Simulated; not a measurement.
# SnPb2O4: from the listed structure to its properties, part 3 of 3

The task, for SnPb2O4: relax cell and atoms and compute bands, density of states and charges.

DFT PBEsol, scalar-relativistic, plane waves, PAW.

### 4 Bands, states and charges

input.yaml reads:

```yaml
crystal:
  lattice:
    - [8.7526096343, 0.0, 0.0]
    - [0.0, 8.7526096343, 0.0]
    - [0.0, 0.0, 6.3794936997]
  atoms:
    - { symbol: Sn, position: [0.0, 0.5, 0.75] }
    - { symbol: Sn, position: [0.5, 0.0, 0.25] }
    - { symbol: Sn, position: [0.0, 0.5, 0.25] }
    - { symbol: Sn, position: [0.5, 0.0, 0.75] }
    - { symbol: Pb, position: [0.3587409122, 0.6609457287, 0.0] }
    - { symbol: Pb, position: [0.6412590878, 0.3390542713, 0.0] }
    - { symbol: Pb, position: [0.1412590878, 0.1609457287, 0.0] }
    - { symbol: Pb, position: [0.8587409122, 0.8390542713, 0.0] }
    - { symbol: Pb, position: [0.8390542713, 0.1412590878, 0.5] }
    - { symbol: Pb, position: [0.1609457287, 0.8587409122, 0.5] }
    - { symbol: Pb, position: [0.6609457287, 0.6412590878, 0.5] }
    - { symbol: Pb, position: [0.3390542713, 0.3587409122, 0.5] }
    - { symbol: O, position: [0.3742669979, 0.0954509676, 0.5] }
    - { symbol: O, position: [0.6257330021, 0.9045490324, 0.5] }
    - { symbol: O, position: [0.1257330021, 0.5954509676, 0.5] }
    - { symbol: O, position: [0.8742669979, 0.4045490324, 0.5] }
    - { symbol: O, position: [0.4045490324, 0.1257330021, 0.0] }
    - { symbol: O, position: [0.5954509676, 0.8742669979, 0.0] }
    - { symbol: O, position: [0.0954509676, 0.6257330021, 0.0] }
    - { symbol: O, position: [0.9045490324, 0.3742669979, 0.0] }
    - { symbol: O, position: [0.1659990752, 0.3340009248, 0.75] }
    - { symbol: O, position: [0.8340009248, 0.6659990752, 0.75] }
    - { symbol: O, position: [0.3340009248, 0.8340009248, 0.25] }
    - { symbol: O, position: [0.6659990752, 0.1659990752, 0.25] }
    - { symbol: O, position: [0.3340009248, 0.8340009248, 0.75] }
    - { symbol: O, position: [0.6659990752, 0.1659990752, 0.75] }
    - { symbol: O, position: [0.1659990752, 0.3340009248, 0.25] }
    - { symbol: O, position: [0.8340009248, 0.6659990752, 0.25] }
basis:
  ecutwfc: 420
kpoints:
  mp_grid: { grid: [4, 4, 4] }
  band_path:
    path:
      - [[0.0, 0.0, 0.0], [0.0, 0.5, 0.0], [0.5, 0.5, 0.0], [0.0, 0.0, 0.0], [0.0, 0.0, 0.5], [0.0, 0.5, 0.5], [0.5, 0.5, 0.5], [0.0, 0.0, 0.5]]
      - [[0.0, 0.5, 0.0], [0.0, 0.5, 0.5]]
      - [[0.5, 0.5, 0.0], [0.5, 0.5, 0.5]]
    npoints: 10
hamiltonian:
  xc: pbesol
scf:
  occupations: { method: gaussian, width: 0.02 }
  n_extra_bands: 70
output:
  forces: true
  stress: true
  eigenvalues: true
  populations: true
  dos: { projected: true, de: 0.02, nscf_kmesh: { grid: [6, 6, 6] } }
  bader: false
  write_density: true
  write_potential: true
  elf: true
  volumetric_format: npy
```

Run with:

```
dft run input.yaml --threads 8 --pin off --max-ram 22528MiB --backend cpu --events-out ev --progress --plain --runs-dir out
```

Standard output:

```text
Warning: RAYON_NUM_THREADS=8 ignored (pool sized by the plan → 8); use --threads N
scf.n_extra_bands = 70 over 132 filled bands (N_el = 264.0): the run solves 202 bands
Engine: dft, x86_64-unknown-linux-gnu
Pseudopotentials: kind: paw
Pseudopotential: Sn, paw, valence charge 14, recommended cutoff 420 eV (normal), Sn.paw
Pseudopotential: Pb, paw, valence charge 14, recommended cutoff 420 eV (normal), Pb.paw
Pseudopotential: O, paw, valence charge 6, recommended cutoff 420 eV (normal), O.paw
Functional definition: PBEsol
  exchange = pbesol_x
  correlation = pbesol_c
Crystal: 28 atoms, lattice volume = 488.721 Å³
Basis set: ecut = 420 eV, 9565 PW (Γ), exchange–correlation on 120×120×90 points (8 copies of the dense FFT grid, shifted against one another)
Bands: 202, of which v1, the nominal top of the filled ones, is band 132 counted from 1 (131 counted from 0)
Symmetry: 16 space group operations
Space group: P42/mbc (ITA 135), of the structure as read, at distance tolerance 7.9e-5 Å
k-points: 18 of 64
Non-local potential: Sn, projectors of the file, l = 0: 2, l = 1: 2, l = 2: 2, l = 3: 2
Non-local potential: Pb, projectors of the file, l = 0: 2, l = 1: 2, l = 2: 2, l = 3: 2
Non-local potential: O, projectors of the file, l = 0: 2, l = 1: 2, l = 2: 1
PAW form: soft (Blöchl's): semilocal exchange-correlation on the pseudo side does not see the compensation charge
PAW frozen core: Sn, regenerated for the run's functional, and the local potential with it (the file was generated under x = pbe(κ = 0.804, μ = 0.2195149727645171), c = pbe(β = 0.06672455060314922))
PAW frozen core: Pb, regenerated for the run's functional, and the local potential with it (the file was generated under x = pbe(κ = 0.804, μ = 0.2195149727645171), c = pbe(β = 0.06672455060314922))
PAW frozen core: O, regenerated for the run's functional, and the local potential with it (the file was generated under x = pbe(κ = 0.804, μ = 0.2195149727645171), c = pbe(β = 0.06672455060314922))
PAW one-centre angular grid: Sn, 590 points (default); XC on 64 Gauss nodes
PAW one-centre angular grid: Pb, 590 points (default); XC on 64 Gauss nodes
PAW one-centre angular grid: O, 110 points (default); XC on 64 Gauss nodes
Initial density: superposition of atomic densities (neutral atoms: chi_scale 0, normalization atom), corrected by the library's trained network
Initial wavefunctions: pseudopotential atomic-orbital guess
Functional: x = pbesol(κ = 0.804, μ = 0.12345679012345678), c = pbesol(β = 0.046)
SCF iter   1: F=—  HF=-126810.660917 eV  |F-HF|=—  |Δ(HF+E_count)|=         —  Δρ=1.38e-2  dr2=8.03e-1  ethr=1.77e-3  ⟨swp⟩=6.0  Hψ=16884  notcnv=0  defer=741
preconditioner: auto → Resta (q_TF=auto, 2.462 Å⁻¹)  ε∞=2.9  [insulator: Δε(μ)=2.032 eV  Ē_g=19.976 eV  σ=0.020 eV  W_gap=1.00  n_scr=120 (ndim 8)  ℏωp=27.3 eV  f_vac=0.065  D(μ)=0.00/eV (n_scr^D=0)  ε∞_Penn≈2.9]
SCF iter   2: F=—  HF=-126810.485656 eV  |F-HF|=—  |Δ(HF+E_count)|=   1.75e-1  Δρ=4.72e-3  dr2=8.69e-2  ethr=3.04e-4  ⟨swp⟩=2.0  Hψ=5132  notcnv=0  defer=1151
SCF iter   3: F=—  HF=-126810.466703 eV  |F-HF|=—  |Δ(HF+E_count)|=   1.90e-2  Δρ=1.17e-3  dr2=5.69e-3  ethr=3.29e-5  ⟨swp⟩=2.5  Hψ=3609  notcnv=0  defer=1151
SCF iter   4: F=—  HF=-126810.466770 eV  |F-HF|=—  |Δ(HF+E_count)|=   6.63e-5  Δρ=5.75e-4  dr2=1.49e-3  ethr=2.16e-6  ⟨swp⟩=2.0  Hψ=4929  notcnv=0  defer=1151
SCF iter   5: F=—  HF=-126810.466604 eV  |F-HF|=—  |Δ(HF+E_count)|=   1.65e-4  Δρ=2.11e-4  dr2=2.02e-4  ethr=5.66e-7  ⟨swp⟩=2.0  Hψ=4381  notcnv=0  defer=1151
SCF iter   6: F=—  HF=-126810.466631 eV  |F-HF|=—  |Δ(HF+E_count)|=   2.68e-5  Δρ=5.11e-5  dr2=1.23e-5  ethr=7.64e-8  ⟨swp⟩=2.0  Hψ=3493  notcnv=0  defer=1151
SCF iter   7: F=—  HF=-126810.466315 eV  |F-HF|=—  |Δ(HF+E_count)|=   3.16e-4  Δρ=1.25e-5  dr2=8.52e-7  ethr=4.67e-9  ⟨swp⟩=2.2  Hψ=4827  notcnv=0  defer=1151
SCF iter   8: F=-126810.466316 eV  HF=-126810.466316 eV  |F-HF|=4.45e-8  |Δ(HF+E_count)|=   7.04e-7  Δρ=2.70e-6  dr2=4.10e-8  ethr=3.79e-11  ⟨swp⟩=20.8  Hψ=35345  notcnv=0
SCF 1 converged in 8 iterations: F = -126810.466316 eV  dr2 = 4.10e-8
NSCF: frozen V_eff on 93 k-points
NSCF: frozen V_eff on 40 k-points
SCF converged after 8 iterations
Free energy (F): -126810.466316 eV
Harris-Foulkes:  -126810.466316 eV  (|F-HF|=4.45e-8)
Internal energy: -126810.466316 eV  (E = F + TS)
E sigma→0 (E₀):  -126810.466316 eV
Fermi energy:    8.698103 eV
--- Per-component energies (eV) ---
  E_band       = -921.538134
  E_kinetic    = 5857.415484
  E_local      = -20975.900963  (includes V_loc(G=0)·N_el)
  E_nonlocal   = 3486.632664
  E_hartree    = 9187.902920
  E_xc         = -4420.894942
  E_vxc        = -2930.529880  (∫ρ·V_xc dr)
  E_paw        = -100784.462135  (= ΣΔE_a)
  E_vpaw       = -4735.011282  (= ΣTr[D̂ρ^β])
  E_aug_tail   = 0.038617  (compensation charges beyond the density's cutoff)
  E_ewald      = -19163.398860
  E_core_change = 2.200898  (= ΣΔE_core)
  E_smearing   = -0.000000  (= −TS)
  E_closure    = -0.000000  (closes the sum)
  Σ components = -126810.466316   (vs F -126810.466316, Δ=0.00e0)
--- Forces (eV/Å), atoms counted from 1 ---
  atom   1  Sn     0.00000000     0.00000000    -0.00000000
  atom   2  Sn     0.00000000     0.00000000    -0.00000000
  atom   3  Sn     0.00000000     0.00000000     0.00000000
  atom   4  Sn     0.00000000     0.00000000     0.00000000
  atom   5  Pb     0.00019289    -0.00031563     0.00000000
  atom   6  Pb    -0.00019289     0.00031563     0.00000000
  atom   7  Pb    -0.00019289    -0.00031563     0.00000000
  atom   8  Pb     0.00019289     0.00031563     0.00000000
  atom   9  Pb     0.00031563    -0.00019289     0.00000000
  atom  10  Pb    -0.00031563     0.00019289     0.00000000
  atom  11  Pb    -0.00031563    -0.00019289     0.00000000
  atom  12  Pb     0.00031563     0.00019289     0.00000000
  atom  13  O     -0.00050194     0.00065130     0.00000000
  atom  14  O      0.00050194    -0.00065130     0.00000000
  atom  15  O      0.00050194     0.00065130     0.00000000
  atom  16  O     -0.00050194    -0.00065130     0.00000000
  atom  17  O     -0.00065130     0.00050194     0.00000000
  atom  18  O      0.00065130    -0.00050194     0.00000000
  atom  19  O      0.00065130     0.00050194     0.00000000
  atom  20  O     -0.00065130    -0.00050194     0.00000000
  atom  21  O     -0.00028000     0.00028000     0.00000000
  atom  22  O      0.00028000    -0.00028000    -0.00000000
  atom  23  O      0.00028000     0.00028000    -0.00000000
  atom  24  O     -0.00028000    -0.00028000    -0.00000000
  atom  25  O      0.00028000     0.00028000     0.00000000
  atom  26  O     -0.00028000    -0.00028000     0.00000000
  atom  27  O     -0.00028000     0.00028000     0.00000000
  atom  28  O      0.00028000    -0.00028000     0.00000000
  max |Σ_I F_I| component: 6.07e-18 eV/Å
--- Stress (GPa, compression-positive) ---
       -0.003394       0.000000       0.000000
        0.000000      -0.003394       0.000000
        0.000000       0.000000       0.010232
  P = ⅓ Tr σ = 0.0011 GPa (0.011 kbar)
--- Band table (eV; the first three rows and the last of 18) ---
  k-point 0: bands = ["-13.3053", "-13.3053", "-13.2330", "-13.2267", "-12.9624", "-12.9586", "-12.6700", "-12.6687", "-12.6116", "-12.6116", "-12.5444", "-12.5444", "-12.5196", "-12.5190", "-12.4905", "-12.4902", "-12.4315", "-12.4310", "-12.4261", "-12.4261", "-10.7795", "-10.6707", "-9.9689", "-9.9689", "-9.9322", "-9.9322", "-9.8777", "-9.7785", "-9.6475", "-9.6387", "-9.6271", "-9.6271", "-8.9927", "-8.7235", "-8.5365", "-8.5365", "-7.7672", "-7.7660", "-7.7559", "-7.7559", "-7.6837", "-7.6620", "-7.6620", "-7.6498", "-7.6494", "-7.6494", "-7.6486", "-7.6444", "-7.6314", "-7.6255", "-7.6215", "-7.6163", "-7.6156", "-7.6156", "-7.6130", "-7.6083", "-7.6057", "-7.6042", "-7.6042", "-7.5871", "-7.5705", "-7.5705", "-7.5432", "-7.5432", "-7.5109", "-7.4510", "-7.3670", "-7.3134", "-7.3134", "-7.0833", "-7.0833", "-6.7819", "-6.7588", "-6.7524", "-6.7524", "-6.6483", "-0.7130", "-0.1077", "0.1161", "0.1161", "0.3699", "0.3829", "0.7227", "1.4112", "1.4112", "1.4658", "1.8869", "2.7574", "2.7574", "2.8933", "2.9058", "3.1457", "3.5766", "3.5766", "4.1747", "4.1747", "4.2877", "4.2921", "4.4520", "4.7447", "4.7447", "4.8913", "4.9314", "5.1011", "5.1200", "5.1532", "5.1713", "5.1713", "5.3842", "5.3842", "5.4748", "5.6273", "5.6273", "5.8843", "6.1162", "6.1162", "6.1640", "6.2159", "6.3634", "6.3952", "6.3952", "6.4768", "6.5412", "6.5412", "6.5518", "6.7480", "6.8590", "6.9049", "7.0126", "7.0126", "7.5383", "7.5383", "9.7582", "10.0634", "10.7491", "10.9786", "11.4900", "11.5950", "11.5950", "11.8651", "11.8750", "11.8750", "11.9623", "12.2313", "12.8786", "12.8786", "12.9755", "13.0240", "13.2151", "13.4057", "13.4057", "13.5884", "13.5884", "14.3133", "14.3133", "14.5216", "14.7521", "14.8265", "14.9406", "15.0302", "15.8192", "15.8192", "16.1431", "16.9914", "17.3519", "17.4202", "17.4202", "17.4909", "17.4909", "17.7107", "17.7676", "17.8020", "17.8986", "18.0866", "18.0866", "18.4632", "18.5231", "18.5231", "18.7663", "18.8690", "18.9004", "18.9004", "18.9168", "19.2492", "19.5222", "19.6791", "19.8697", "19.8697", "19.8934", "19.9646", "19.9646", "20.6051", "20.7865", "21.0925", "21.2963", "21.5390", "21.5390", "21.6048", "21.6048", "21.6910", "21.7809", "21.9312"]
[... 3 lines left out ...]
--- Löwdin populations: 28 sites ---
  site symbol       q [e]
     0     Sn     12.4075
     1     Sn     12.4075
     2     Sn     12.4075
     3     Sn     12.4075
     4     Pb     13.1204
     5     Pb     13.1204
     6     Pb     13.1204
     7     Pb     13.1204
     8     Pb     13.1204
     9     Pb     13.1204
    10     Pb     13.1204
    11     Pb     13.1204
    12      O      6.7724
    13      O      6.7724
    14      O      6.7724
    15      O      6.7724
    16      O      6.7724
    17      O      6.7724
    18      O      6.7724
    19      O      6.7724
    20      O      6.7558
    21      O      6.7558
    22      O      6.7558
    23      O      6.7558
    24      O      6.7558
    25      O      6.7558
    26      O      6.7558
    27      O      6.7558
  spilling = 0.004471 (of n_electrons = 264.000000)
```

Wall time 86 s (8 threads of Intel Xeon 6975P-C (Granite Rapids), shared host); peak memory 7.1 GiB.

Per atom:

| atom | Löwdin electrons |
| --- | --- |
| Sn1 | 12.41 |
| Sn2 | 12.41 |
| Sn3 | 12.41 |
| Sn4 | 12.41 |
| Pb5 | 13.12 |
| Pb6 | 13.12 |
| Pb7 | 13.12 |
| Pb8 | 13.12 |
| Pb9 | 13.12 |
| Pb10 | 13.12 |
| Pb11 | 13.12 |
| Pb12 | 13.12 |
| O13 | 6.77 |
| O14 | 6.77 |
| O15 | 6.77 |
| O16 | 6.77 |
| O17 | 6.77 |
| O18 | 6.77 |
| O19 | 6.77 |
| O20 | 6.77 |
| O21 | 6.76 |
| O22 | 6.76 |
| O23 | 6.76 |
| O24 | 6.76 |
| O25 | 6.76 |
| O26 | 6.76 |
| O27 | 6.76 |
| O28 | 6.76 |

The Löwdin counts miss 1.18 of the 264 electrons, which the atomic orbitals do not span, so they are no charges.

bands.tsv at the labelled points (eV, zero at the valence-band top; the bands nearest the gap):

```tsv
point	band 129	band 130	band 131	band 132	band 133	band 134	band 135	band 136
Γ	-0.62	-0.62	-0.10	-0.10	2.12	2.42	3.11	3.34
X	-0.73	-0.73	-0.10	-0.10	2.61	2.61	2.96	2.96
M	-0.94	-0.94	0.00	0.00	2.50	2.50	3.35	3.35
Γ	-0.62	-0.62	-0.10	-0.10	2.12	2.42	3.11	3.34
Z	-0.45	-0.45	-0.30	-0.30	3.53	3.53	3.65	3.65
R	-0.42	-0.42	-0.36	-0.36	3.17	3.17	3.57	3.57
A	-0.57	-0.57	-0.57	-0.57	3.51	3.51	3.51	3.51
Z	-0.45	-0.45	-0.30	-0.30	3.53	3.53	3.65	3.65
X	-0.73	-0.73	-0.10	-0.10	2.61	2.61	2.96	2.96
R	-0.42	-0.42	-0.36	-0.36	3.17	3.17	3.57	3.57
M	-0.94	-0.94	0.00	0.00	2.50	2.50	3.35	3.35
A	-0.57	-0.57	-0.57	-0.57	3.51	3.51	3.51	3.51
```

Highest filled and lowest empty level along the path:

```
distance (1/Å)  highest filled (eV)  lowest empty (eV)
          0.00                -0.10               2.12
          0.14                -0.05               2.35
          0.29                -0.05               2.52
          0.43                -0.10               2.60
          0.57                -0.05               2.54
          0.72                 0.00               2.50
          0.92                -0.04               2.46
          1.12                -0.09               2.25
          1.32                -0.11               2.23
          1.52                -0.20               2.93
          1.72                -0.30               3.53
          1.86                -0.31               3.37
          2.01                -0.33               3.19
          2.15                -0.38               3.19
          2.29                -0.48               3.33
          2.44                -0.57               3.51
          2.64                -0.39               3.35
          2.84                -0.31               3.50
          2.99                -0.10               2.61
          3.19                -0.22               2.77
          3.39                -0.35               3.14
          3.53                -0.03               2.51
          3.73                -0.23               2.80
          3.93                -0.57               3.51
```

Counts of states by energy window (eV from the valence-band top), total and by projection:

| from | to | total | Sn 5s | Pb 6s | Pb 6p | O 2p |
| --- | --- | --- | --- | --- | --- | --- |
| -8 | -7 | 11.34 | 1.06 | 5.27 | 0.24 | 4.32 |
| -7 | -6 | 8.01 | 0.97 | 3.14 | 0.18 | 3.09 |
| -6 | -5 | 2.97 | 0.52 | 0.70 | 0.09 | 1.22 |
| -5 | -4 | 13.08 | 0.19 | 0.60 | 1.28 | 8.60 |
| -4 | -3 | 12.66 | 0.03 | 0.22 | 1.31 | 9.60 |
| -3 | -2 | 19.47 | 0.02 | 0.35 | 2.67 | 15.43 |
| -2 | -1 | 31.85 | 0.02 | 0.81 | 2.03 | 28.08 |
| -1 | 0 | 12.03 | 0.01 | 2.15 | 1.17 | 8.37 |
| 0 | 1 | 0.05 | 0.00 | 0.01 | 0.00 | 0.03 |
| 1 | 2 | 0.00 | 0.00 | 0.00 | 0.00 | 0.00 |
| 2 | 3 | 3.05 | 0.14 | 0.09 | 1.87 | 0.49 |
| 3 | 4 | 8.90 | 0.52 | 0.37 | 4.92 | 1.74 |
| 4 | 5 | 11.91 | 1.30 | 0.49 | 6.10 | 2.36 |
| 5 | 6 | 11.98 | 1.47 | 0.18 | 6.37 | 2.34 |
| 6 | 7 | 12.12 | 0.40 | 0.16 | 7.40 | 1.72 |
| 7 | 8 | 10.82 | 0.21 | 0.16 | 6.03 | 1.44 |

Below -8 eV lie 153 or so more states.

Density in a lattice plane of the grid's cell (edges 8.75 and 8.75 Å, at 0.000 of the third edge), which holds Pb and O.

Ten even steps from '0' (0.02 e/Å³) to '9' (8.71 e/Å³):
```
000000000000001100000000
000000000000036510014420
000000000000037510039941
000000000000001100026731
000000001100000000001100
001100026731000000000000
037510039941000000000000
036510014420000000000000
001100000000000000000000
000000000000000000000000
000000000000000000000110
000000000000002441001563
000000000000014993001573
000000000000013762000110
000110000000000110000000
013762000110000000000000
014993001573000000000000
002441001563000000000000
000000000110000000000000
000000000000000000000000
```
Columns run along the first of these edges and rows up along the second, over one cell in 24 and 20 even steps from the bottom left corner. Atoms in the plane (fractional): Pb at (0.36, 0.66), Pb at (0.64, 0.34), Pb at (0.14, 0.16), Pb at (0.86, 0.84), O at (0.40, 0.13), O at (0.60, 0.87), O at (0.10, 0.63), O at (0.90, 0.37).

ELF in the same plane.

Ten even steps from ' ' (0.00) to '@' (0.85):
```
--....::..            ..--##@@@@##::::==++++++++
++--                  ::##@@**##@@==::==::::==++
++--                  ..%%@@**%%@@----::    ..++
--..          ....::....==@@@@@@##::----    ::++
..--****::..::========::..--****::..::========::
==@@@@@@##::----    ::++--..          ....::....
%%@@**%%@@----::    ..++++--                  ..
##@@**##@@==::==::::==++++--                  ::
--##@@@@##::::==++++++++--....::..            ..
..::--==::    --++**++--..--++**++--    ::==--::
--..            ..::....--++++++++==::::##@@@@##
##::                  --++++==::::==::==@@##**@@
%%..                  --++++..    ::----@@%%**@@
==....::....          ..--++::    ----::##@@@@@@
..::========::..::****--..::========::..::****--
--++::    ----::##@@@@@@==....::....          ..
++++..    ::----@@%%**@@%%..                  --
++++==::::==::==@@##**@@##::                  --
--++++++++==::::##@@@@##--..            ..::....
..--++**++--    ::==--::..::--==::    --++**++--
```
Columns run along the first of these edges and rows up along the second, over one cell in 24 and 20 even steps from the bottom left corner. Atoms in the plane (fractional): Pb at (0.36, 0.66), Pb at (0.64, 0.34), Pb at (0.14, 0.16), Pb at (0.86, 0.84), O at (0.40, 0.13), O at (0.60, 0.87), O at (0.10, 0.63), O at (0.90, 0.37).

Both are smooth fields of the valence electrons: close to the nuclei they are not physical.

Maxima of ELF outside the ion cores: 0.86 in the shell around O, 0.5 Å from O; 0.56 beside Pb, off the lines to its neighbours, 1.4 Å from Pb.

### 5 What came out

What follows sums up all 3 parts. Changes of volume or cell count from the first structure of part 1.

```
                                                               quantity                                                                      value
                                                           relaxed cell  a = 8.753 Å, b = 8.753 Å, c = 6.379 Å, α = 90.00°, β = 90.00°, γ = 90.00°
                                                   space group (0.01 Å)                                                         P4_2/mbc (No. 135)
                                                                 volume                                                              17.45 Å³/atom
formation energy (elements from runs with the same settings, not shown)                                                              -1.40 eV/atom
                                                                    gap                                              2.12 eV, indirect on the path
```

In words: The relaxed volume is 0.8 % smaller than at the start. A measured lattice constant a of SnPb2O4 is 8.7276 Å (“Pressure-induced Pb–Pb bonding and phase transition in Pb2SnO4”, 2020, pmc:8788844); the calculated 8.753 Å misses it by +0.3 %. Against the measured lattice constant c of SnPb2O4, 6.297 Å (“Pressure-induced Pb–Pb bonding and phase transition in Pb2SnO4”, 2020, pmc:8788844), the calculated 6.379 Å is off by +1.3 %. That is the cell relaxed with PBEsol, without thermal expansion or zero-point motion. The gap is 2.12 eV, with the valence top at M and the conduction bottom at Γ on the path. Of the projected weight, the top eV of the valence band is O 2p (70 %), and the lowest eV of the conduction band Pb 6p (63 %) and O 2p (17 %). Spin-orbit coupling is left out, which matters for the bands of Pb.

The gaps are Kohn-Sham values of a semilocal functional, not quasiparticle or optical gaps. Such gaps usually fall short of the measured ones; spin-orbit coupling, left out here, narrows gaps with Pb, so the two errors partly cancel.
